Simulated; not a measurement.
**ScGa3: stress in a strained cell**

Aim: deform ScGa3 (equal xy, yz and zx engineering shear strains of +1 %) and compute stress, forces and field gradients with LAPW, PAW and all-electron datasets made for the crystal.

Computed with an electronic-structure code (DFT LDA, scalar-relativistic, unless a step's input says otherwise).

### Step 1. The system as given

Symmetry: Pm-3m, No. 221, cubic system. Conventional cell: a = 4.095 Å, b = 4.095 Å, c = 4.095 Å, α = 90.00°, β = 90.00°, γ = 90.00°. Sc (site symmetry m-3m) is surrounded by 12 Ga at 2.90 Å. Ga (site symmetry 4/mmm) has 8 Ga at 2.90 Å and 4 Sc at 2.90 Å in its first shell of neighbours.

Structure file:

```cif
data_structure
_symmetry_space_group_name_H-M 'P 1'
_symmetry_Int_Tables_number 1
_cell_length_a 4.0950
_cell_length_b 4.0950
_cell_length_c 4.0950
_cell_angle_alpha 90.000
_cell_angle_beta 90.000
_cell_angle_gamma 90.000
_cell_volume 68.67
loop_
_atom_site_label
_atom_site_type_symbol
_atom_site_fract_x
_atom_site_fract_y
_atom_site_fract_z
_atom_site_occupancy
Sc1 Sc 0.00000 0.00000 0.00000 1
Ga1 Ga 0.00000 0.50000 0.50000 1
Ga2 Ga 0.50000 0.00000 0.50000 1
Ga3 Ga 0.50000 0.50000 0.00000 1
```

Atoms are numbered in the order of the input: Sc1, Ga2, Ga3, Ga4.

### Step 2. After the deformation

Space group Pm-3m before, R-3m after.

### Step 3. All-electron LAPW

File input.yaml:

```yaml
crystal:
  lattice:
    - [4.095, 0.020475, 0.020475]
    - [0.020475, 4.095, 0.020475]
    - [0.020475, 0.020475, 4.095]
  atoms:
    - { symbol: Sc, position: [0.0, 0.0, 0.0] }
    - { symbol: Ga, position: [0.0, 0.5, 0.5] }
    - { symbol: Ga, position: [0.5, 0.0, 0.5] }
    - { symbol: Ga, position: [0.5, 0.5, 0.0] }
kpoints:
  mp_grid: { grid: [9, 9, 9] }
  band_path:
    path:
      - [0.0, 0.0, 0.0]
      - [0.5, 0.5, 0.5]
      - [0.5098274679, 0.4901725321, 0.5]
      - [0.5, -0.4901725321, 0.4901725321]
      - [0.5, 0.0, 0.0]
      - [0.0, 0.0, 0.0]
      - [0.4950862661, -0.4950862661, 0.0]
      - [0.5049137339, 0.0, 0.4950862661]
      - [0.5, 0.0, 0.5]
    npoints: 5
scf:
  occupations: { method: fermi_dirac, width: 0.05 }
hamiltonian:
  xc: lda
  pseudopotentials: { kind: all_electron, lapw: { basis_error: 0.001 } }
output:
  forces: true
  stress: true
  eigenvalues: true
```

On the command line:

```sh
> dft run input.yaml --threads 1 --pin off --max-ram 4096MiB --backend cpu --events-out ev --progress --plain --runs-dir out
```

The program printed:

```text
LAPW: plane waves up to 7.527 Å⁻¹, error target 1.0e-3 eV per atom; small_component_spin mean_spin; Sc in spheres of 1.442 Å, 11 of its electrons in bands, Dirac shells []; Ga in spheres of 1.439 Å, 21 of its electrons in bands, Dirac shells []
Engine: dft
Pseudopotentials: kind: all_electron
Pseudopotential: Sc, LAPW, valence charge 11, Koelling and Harmon's equation, gaussian nucleus
Pseudopotential: Ga, LAPW, valence charge 21, Koelling and Harmon's equation, gaussian nucleus
Functional definition: SPW92
  exchange = slater_x
  correlation = pw_c
Crystal: 4 atoms, lattice volume = 68.664 Å³
Basis set: ecut = 215.88133005785537 eV, 467 PW (Γ), exchange–correlation at level 2
Bands: 45, of which v1, the nominal top of the filled ones, is band 37 counted from 1 (36 counted from 0)
Symmetry: 12 space group operations
Space group: R-3m (ITA 166), of the structure as read, at distance tolerance 4.1e-5 Å
k-points: 85 of 729
Non-local potential: Sc, projectors of the file, none
Non-local potential: Ga, projectors of the file, none
Initial density: superposition of atomic densities (chi_scale 0.1, normalization cell, long waves kept (reshape's long-wave potential 0.00 eV rms))
Initial wavefunctions: plane waves of lowest kinetic energy (no species holds an atomic orbital)
Functional: x = slater, c = lda
iter 1 solved again at ethr=4.22e-4 eV; its pass at ethr=1.00e-1 eV (dr2=3.12e-1 eV) is discarded
SCF iter   1: F=—  HF=-179223.190319 eV  |F-HF|=—  |Δ(HF+E_count)|=         —  Δρ=1.44e-2  dr2=3.13e-1  ethr=4.22e-4  ⟨swp⟩=2.3  Hψ=24627  notcnv=0
preconditioner: auto → Kerker (q_TF=auto, 2.763 Å⁻¹)  [metal: Δε(μ)=0.092 eV  Ē_g=16.256 eV  σ=0.050 eV  W_gap=0.39  n_scr=26 (ndim 8)  ℏωp=31.0 eV  f_vac=0.000  D(μ)=1.38/eV (n_scr^D=6)]
SCF iter   2: F=—  HF=-179222.921796 eV  |F-HF|=—  |Δ(HF+E_count)|=   2.69e-1  Δρ=8.72e-3  dr2=8.16e-2  ethr=4.22e-4  ⟨swp⟩=2.0  Hψ=11775  notcnv=0
SCF iter   3: F=—  HF=-179222.854015 eV  |F-HF|=—  |Δ(HF+E_count)|=   6.78e-2  Δρ=6.72e-3  dr2=6.72e-2  ethr=1.10e-4  ⟨swp⟩=2.0  Hψ=11518  notcnv=0
SCF iter   4: F=—  HF=-179222.835208 eV  |F-HF|=—  |Δ(HF+E_count)|=         —  Δρ=3.97e-3  dr2=2.02e-2  ethr=9.07e-5  ⟨swp⟩=2.0  Hψ=11327  notcnv=0
the basis was enlarged: its passes take 112.3 KiB over the memory plan, 1 of 1 planned eigensolver slots
SCF iter   5: F=—  HF=-179222.829503 eV  |F-HF|=—  |Δ(HF+E_count)|=   5.71e-3  Δρ=1.86e-3  dr2=6.90e-3  ethr=2.73e-5  ⟨swp⟩=2.0  Hψ=11142  notcnv=0
iter 6 solved again at ethr=5.21e-7 eV; its pass at ethr=9.32e-6 eV (dr2=3.86e-4 eV) is discarded
SCF iter   6: F=—  HF=-179222.826723 eV  |F-HF|=—  |Δ(HF+E_count)|=   2.78e-3  Δρ=5.33e-4  dr2=3.85e-4  ethr=5.21e-7  ⟨swp⟩=2.0  Hψ=18965  notcnv=0
SCF iter   7: F=—  HF=-179222.826629 eV  |F-HF|=—  |Δ(HF+E_count)|=   9.42e-5  Δρ=1.38e-4  dr2=1.09e-5  ethr=5.20e-7  ⟨swp⟩=2.8  Hψ=11214  notcnv=0
SCF iter   8: F=—  HF=-179222.826632 eV  |F-HF|=—  |Δ(HF+E_count)|=   3.75e-6  Δρ=5.22e-5  dr2=3.92e-6  ethr=1.48e-8  ⟨swp⟩=2.1  Hψ=11132  notcnv=0
SCF iter   9: F=—  HF=-179222.826632 eV  |F-HF|=—  |Δ(HF+E_count)|=   8.99e-7  Δρ=1.24e-5  dr2=2.69e-7  ethr=5.30e-9  ⟨swp⟩=2.0  Hψ=11126  notcnv=0
SCF iter  10: F=-179222.826631 eV  HF=-179222.826632 eV  |F-HF|=2.88e-9  |Δ(HF+E_count)|=   4.71e-8  Δρ=2.01e-6  dr2=5.65e-9  ethr=3.64e-10  ⟨swp⟩=2.0  Hψ=11126  notcnv=0
SCF 1 converged in 10 iterations: F = -179222.826631 eV  dr2 = 5.65e-9
NSCF: frozen V_eff on 41 k-points
SCF converged after 10 iterations
Free energy (F): -179222.826631 eV
Harris-Foulkes:  -179222.826632 eV  (|F-HF|=2.88e-9)
Internal energy: -179222.816847 eV  (E = F + TS)
E sigma→0 (E₀):  -179222.821739 eV
Entropy (-TS):   -0.009785 eV (-2.446 meV/atom)
Fermi energy:    13.334516 eV
--- Per-component energies (eV) ---
  E_band       = -2324.716779
  E_kinetic    = 182438.269921
  E_xc         = -6965.207707
  E_electrostatic = -354695.879061  (all electrons and nuclei)
  E_smearing   = -0.009785  (= −TS)
  E_closure    = 0.000000  (closes the sum)
  E_atoms      = -179204.708716  (free atoms, spherical and without spin; not in F)
  Σ components = -179222.826631   (vs F -179222.826631, Δ=0.00e0)
  Basis errors (estimates in eV, not in F): energy 1.8e-4 per atom: plane waves 1.7e-4 (8.7e-5 summed), levels above the bands 1.3e-47, relativity 1.5e-9, radial functions 1.5e-5, core shells 1.7e-7; eigenvalues (radial functions only) 2.0e-6; not estimated: angular momenta, meshes, grids; target (lapw.basis_error) 1.0e-3; muffin-tin radii Sc 1.442 Å, Ga 1.439 Å
--- Forces (eV/Å), atoms counted from 1 ---
  atom   1  Sc    -0.00000000     0.00000000     0.00000000
  atom   2  Ga    -0.00000000    -0.00000000    -0.00000000
  atom   3  Ga     0.00000000    -0.00000000     0.00000000
  atom   4  Ga    -0.00000000     0.00000000    -0.00000000
  max |Σ_I F_I| component: 2.10e-30 eV/Å
--- Stress (GPa, compression-positive) ---
       -5.430643      -0.363044      -0.363044
       -0.363044      -5.430643      -0.363044
       -0.363044      -0.363044      -5.430643
  P = ⅓ Tr σ = -5.4306 GPa (-54.306 kbar)
--- Band table (eV; the first three rows and the last of 85) ---
  k-point 0: bands = ["-129.5005", "-129.5000", "-129.5000", "-80.7452", "-80.7450", "-80.7450", "-80.7085", "-80.7080", "-80.7080", "-80.7068", "-80.7068", "-80.7063", "-35.4971", "-14.4544", "-14.4453", "-14.4453", "-1.8219", "-1.8012", "-1.7958", "-1.7958", "-1.6659", "-1.6659", "-1.5396", "-1.5289", "-1.5289", "-1.4688", "-1.4688", "-1.3563", "-1.3424", "-1.3424", "-1.3394", "2.4138", "10.1202", "10.1202", "11.3726", "11.4550", "11.4550", "15.0322", "15.0322", "15.0371", "16.4542", "16.7261", "16.7261", "18.1915", "18.1915"]
  k-point 1: bands = ["-129.5005", "-129.5000", "-129.5000", "-80.7452", "-80.7450", "-80.7449", "-80.7085", "-80.7080", "-80.7080", "-80.7068", "-80.7068", "-80.7064", "-35.4969", "-14.4561", "-14.4475", "-14.4452", "-1.8115", "-1.7952", "-1.7869", "-1.7840", "-1.6624", "-1.6563", "-1.5399", "-1.5304", "-1.5280", "-1.4759", "-1.4686", "-1.3637", "-1.3572", "-1.3541", "-1.3415", "2.5282", "9.2221", "10.2148", "11.4373", "11.4912", "12.1344", "14.9409", "14.9436", "15.0452", "15.9714", "16.6468", "17.0689", "18.3533", "18.4620"]
  k-point 2: bands = ["-129.5004", "-129.5001", "-129.5000", "-80.7452", "-80.7449", "-80.7449", "-80.7085", "-80.7081", "-80.7080", "-80.7068", "-80.7068", "-80.7064", "-35.4965", "-14.4637", "-14.4495", "-14.4449", "-1.7873", "-1.7814", "-1.7535", "-1.7499", "-1.6529", "-1.6297", "-1.5443", "-1.5316", "-1.5262", "-1.4968", "-1.4683", "-1.3986", "-1.3980", "-1.3791", "-1.3418", "2.8680", "7.8680", "10.4995", "11.5269", "11.5789", "13.0564", "14.6938", "14.7867", "14.8595", "15.0745", "16.7078", "18.3461", "18.3713", "18.4483"]
  k-point 84: bands = ["-129.5002", "-129.5002", "-129.5002", "-80.7480", "-80.7434", "-80.7434", "-80.7098", "-80.7088", "-80.7088", "-80.7061", "-80.7061", "-80.7051", "-35.4935", "-14.4770", "-14.4674", "-14.4671", "-1.7240", "-1.7167", "-1.7090", "-1.7066", "-1.6456", "-1.6387", "-1.6290", "-1.5333", "-1.5273", "-1.5207", "-1.4919", "-1.4916", "-1.3749", "-1.3683", "-1.3614", "7.0997", "7.5605", "7.7161", "9.3344", "10.3840", "10.4930", "10.5049", "15.8030", "15.8053", "15.9130", "16.8810", "16.9146", "17.0264", "23.0700"]
```

It took 85 s on 1 thread of Arm Neoverse V1, shared host; peak memory 0.68 GiB.

Read from it: pressure -5.43 GPa; no gap.

### Step 4. PAW with frozen cores

File input.yaml:

```yaml
crystal:
  lattice:
    - [4.095, 0.020475, 0.020475]
    - [0.020475, 4.095, 0.020475]
    - [0.020475, 0.020475, 4.095]
  atoms:
    - { symbol: Sc, position: [0.0, 0.0, 0.0] }
    - { symbol: Ga, position: [0.0, 0.5, 0.5] }
    - { symbol: Ga, position: [0.5, 0.0, 0.5] }
    - { symbol: Ga, position: [0.5, 0.5, 0.0] }
kpoints:
  mp_grid: { grid: [9, 9, 9] }
scf:
  occupations: { method: fermi_dirac, width: 0.05 }
hamiltonian:
  xc: lda
  pseudopotentials: { kind: paw }
output:
  forces: true
  stress: true
  eigenvalues: true
  efg: { contact_densities: true }
```

On the command line:

```sh
> dft run input.yaml --threads 1 --pin off --max-ram 4096MiB --backend cpu --events-out ev --progress --plain --runs-dir out
```

The program printed:

```text
Engine: dft
Pseudopotentials: kind: paw
Pseudopotential: Sc, paw, valence charge 11, recommended cutoff 420 eV (normal)
Pseudopotential: Ga, paw, valence charge 13, recommended cutoff 420 eV (normal)
Functional definition: SPW92
  exchange = slater_x
  correlation = pw_c
Crystal: 4 atoms, lattice volume = 68.664 Å³
Basis set: ecut = 420 eV, 1357 PW (Γ)
Bands: 30, of which v1, the nominal top of the filled ones, is band 25 counted from 1 (24 counted from 0)
Symmetry: 12 space group operations
Space group: R-3m (ITA 166), of the structure as read, at distance tolerance 4.1e-5 Å
k-points: 85 of 729
Non-local potential: Sc, projectors of the file, l = 0: 3, l = 1: 2, l = 2: 3, l = 3: 1
Non-local potential: Ga, projectors of the file, l = 0: 2, l = 1: 2, l = 2: 3, l = 3: 1
PAW form: soft (Blöchl's): semilocal exchange-correlation on the pseudo side does not see the compensation charge
PAW frozen core: Sc, regenerated for the run's functional, and the local potential with it (the file was generated under x = pbe(κ = 0.804, μ = 0.2195149727645171), c = pbe(β = 0.06672455060314922))
PAW frozen core: Ga, regenerated for the run's functional, and the local potential with it (the file was generated under x = pbe(κ = 0.804, μ = 0.2195149727645171), c = pbe(β = 0.06672455060314922))
PAW one-centre angular grid: Sc, 590 points (default); XC on 64 Gauss nodes
PAW one-centre angular grid: Ga, 590 points (default); XC on 64 Gauss nodes
Initial density: superposition of atomic densities (neutral atoms: chi_scale 0, normalization atom), corrected by the library's trained network
Initial wavefunctions: pseudopotential atomic-orbital guess
Functional: x = slater, c = lda
SCF iter   1: F=—  HF=-13212.169019 eV  |F-HF|=—  |Δ(HF+E_count)|=         —  Δρ=6.49e-3  dr2=1.47e-2  ethr=1.77e-3  ⟨swp⟩=5.9  Hψ=10689  notcnv=0
preconditioner: auto → Kerker (q_TF=auto, 2.588 Å⁻¹)  [metal: Δε(μ)=0.048 eV  Ē_g=15.888 eV  σ=0.050 eV  W_gap=0.23  n_scr=18 (ndim 8)  ℏωp=31.0 eV  f_vac=0.000  D(μ)=1.11/eV (n_scr^D=6)]
SCF iter   2: F=—  HF=-13212.166124 eV  |F-HF|=—  |Δ(HF+E_count)|=   2.90e-3  Δρ=3.25e-3  dr2=5.87e-3  ethr=2.93e-5  ⟨swp⟩=3.0  Hψ=5425  notcnv=0  defer=4
SCF iter   3: F=—  HF=-13212.165034 eV  |F-HF|=—  |Δ(HF+E_count)|=   1.09e-3  Δρ=1.47e-3  dr2=1.46e-3  ethr=1.17e-5  ⟨swp⟩=2.3  Hψ=4230  notcnv=0  defer=4
SCF iter   4: F=—  HF=-13212.164500 eV  |F-HF|=—  |Δ(HF+E_count)|=   5.34e-4  Δρ=3.94e-4  dr2=1.47e-4  ethr=2.92e-6  ⟨swp⟩=2.0  Hψ=4312  notcnv=0  defer=4
SCF iter   5: F=—  HF=-13212.164448 eV  |F-HF|=—  |Δ(HF+E_count)|=   5.16e-5  Δρ=1.69e-4  dr2=2.23e-5  ethr=2.94e-7  ⟨swp⟩=2.0  Hψ=4327  notcnv=0  defer=4
SCF iter   6: F=—  HF=-13212.164446 eV  |F-HF|=—  |Δ(HF+E_count)|=   2.54e-6  Δρ=3.66e-5  dr2=1.04e-6  ethr=4.46e-8  ⟨swp⟩=2.0  Hψ=3056  notcnv=0  defer=4
SCF iter   7: F=-13212.164445 eV  HF=-13212.164445 eV  |F-HF|=1.36e-8  |Δ(HF+E_count)|=   1.65e-7  Δρ=6.42e-6  dr2=3.13e-8  ethr=2.00e-10  ⟨swp⟩=3.1  Hψ=9282  notcnv=0
SCF 1 converged in 7 iterations: F = -13212.164445 eV  dr2 = 3.13e-8
SCF converged after 7 iterations
Free energy (F): -13212.164445 eV
Harris-Foulkes:  -13212.164445 eV  (|F-HF|=1.36e-8)
Internal energy: -13212.154645 eV  (E = F + TS)
E sigma→0 (E₀):  -13212.159545 eV
Entropy (-TS):   -0.009800 eV (-2.450 meV/atom)
Fermi energy:    11.521559 eV
--- Per-component energies (eV) ---
  E_band       = -186.030328
  E_kinetic    = 612.626804
  E_local      = -5868.293712  (includes V_loc(G=0)·N_el)
  E_nonlocal   = 1360.126899
  E_hartree    = 2682.741378
  E_xc         = -313.467082
  E_vxc        = -309.132398  (∫ρ·V_xc dr)
  E_paw        = -6641.332000  (= ΣΔE_a)
  E_vpaw       = -1346.839462  (= ΣTr[D̂ρ^β])
  E_aug_tail   = -0.000394  (compensation charges beyond the density's cutoff)
  E_ewald      = -5050.046900
  E_core_change = 5.490362  (= ΣΔE_core)
  E_smearing   = -0.009800  (= −TS)
  E_closure    = -0.000000  (closes the sum)
  Σ components = -13212.164445   (vs F -13212.164445, Δ=0.00e0)
--- Forces (eV/Å), atoms counted from 1 ---
  atom   1  Sc    -0.00000000     0.00000000    -0.00000000
  atom   2  Ga     0.00000000    -0.00000000     0.00000000
  atom   3  Ga    -0.00000000     0.00000000     0.00000000
  atom   4  Ga    -0.00000000    -0.00000000    -0.00000000
  max |Σ_I F_I| component: 2.24e-29 eV/Å
--- Stress (GPa, compression-positive) ---
       -5.460451      -0.362067      -0.362067
       -0.362067      -5.460451      -0.362067
       -0.362067      -0.362067      -5.460451
  P = ⅓ Tr σ = -5.4605 GPa (-54.605 kbar)
--- PAW observables at the nuclei: V_zz in 10²¹ V/m², potentials from the cell's mean, atoms counted from 1 ---
  atom   1  Sc V_zz =    +0.389031   η = 0.0000   by run symmetry: allowed
            electrostatic potential = -2372.115938 V   contact ρ = 48230.109901 e/Å³
  atom   2  Ga V_zz =    +6.520461   η = 0.0985   by run symmetry: allowed
            electrostatic potential = -4134.875878 V   contact ρ = 186482.692629 e/Å³
  atom   3  Ga V_zz =    +6.520461   η = 0.0985   by run symmetry: allowed
            electrostatic potential = -4134.875878 V   contact ρ = 186482.692629 e/Å³
  atom   4  Ga V_zz =    +6.520461   η = 0.0985   by run symmetry: allowed
            electrostatic potential = -4134.875878 V   contact ρ = 186482.692629 e/Å³
--- Band table (eV; the first three rows and the last of 85) ---
  k-point 0: bands = ["-37.3167", "-16.2780", "-16.2690", "-16.2690", "-3.6539", "-3.6324", "-3.6269", "-3.6269", "-3.4954", "-3.4954", "-3.3697", "-3.3590", "-3.3590", "-3.3016", "-3.3016", "-3.1868", "-3.1748", "-3.1748", "-3.1714", "0.6028", "8.3094", "8.3094", "9.5574", "9.6398", "9.6398", "13.2194", "13.2194", "13.2243", "14.6366", "14.9153"]
  k-point 1: bands = ["-37.3165", "-16.2797", "-16.2711", "-16.2688", "-3.6435", "-3.6264", "-3.6181", "-3.6152", "-3.4919", "-3.4859", "-3.3700", "-3.3605", "-3.3581", "-3.3087", "-3.3014", "-3.1945", "-3.1896", "-3.1859", "-3.1738", "0.7171", "7.4099", "8.4040", "9.6222", "9.6761", "10.3205", "13.1280", "13.1307", "13.2324", "14.1604", "14.8325"]
  k-point 2: bands = ["-37.3161", "-16.2872", "-16.2731", "-16.2685", "-3.6187", "-3.6134", "-3.5847", "-3.5811", "-3.4825", "-3.4593", "-3.3743", "-3.3617", "-3.3564", "-3.3295", "-3.3011", "-3.2309", "-3.2302", "-3.2092", "-3.1742", "1.0566", "6.0552", "8.6888", "9.7122", "9.7642", "11.2430", "12.8820", "12.9734", "13.0470", "13.2618", "14.8949"]
  k-point 84: bands = ["-37.3131", "-16.3006", "-16.2910", "-16.2907", "-3.5555", "-3.5481", "-3.5405", "-3.5363", "-3.4763", "-3.4694", "-3.4597", "-3.3659", "-3.3598", "-3.3533", "-3.3219", "-3.3216", "-3.2062", "-3.1996", "-3.1927", "5.2878", "5.7497", "5.9053", "7.5188", "8.5682", "8.6773", "8.6897", "13.9908", "13.9931", "14.0960", "15.0694"]
```

It took 13 s on 1 thread of Arm Neoverse V1, shared host; peak memory 0.46 GiB.

This run gives: pressure -5.46 GPa; no gap; Vzz Sc1 0.39 (η = 0.00), Ga2 6.52 (η = 0.10) (10²¹ V/m²).

(Continued in part 2 of 2.)
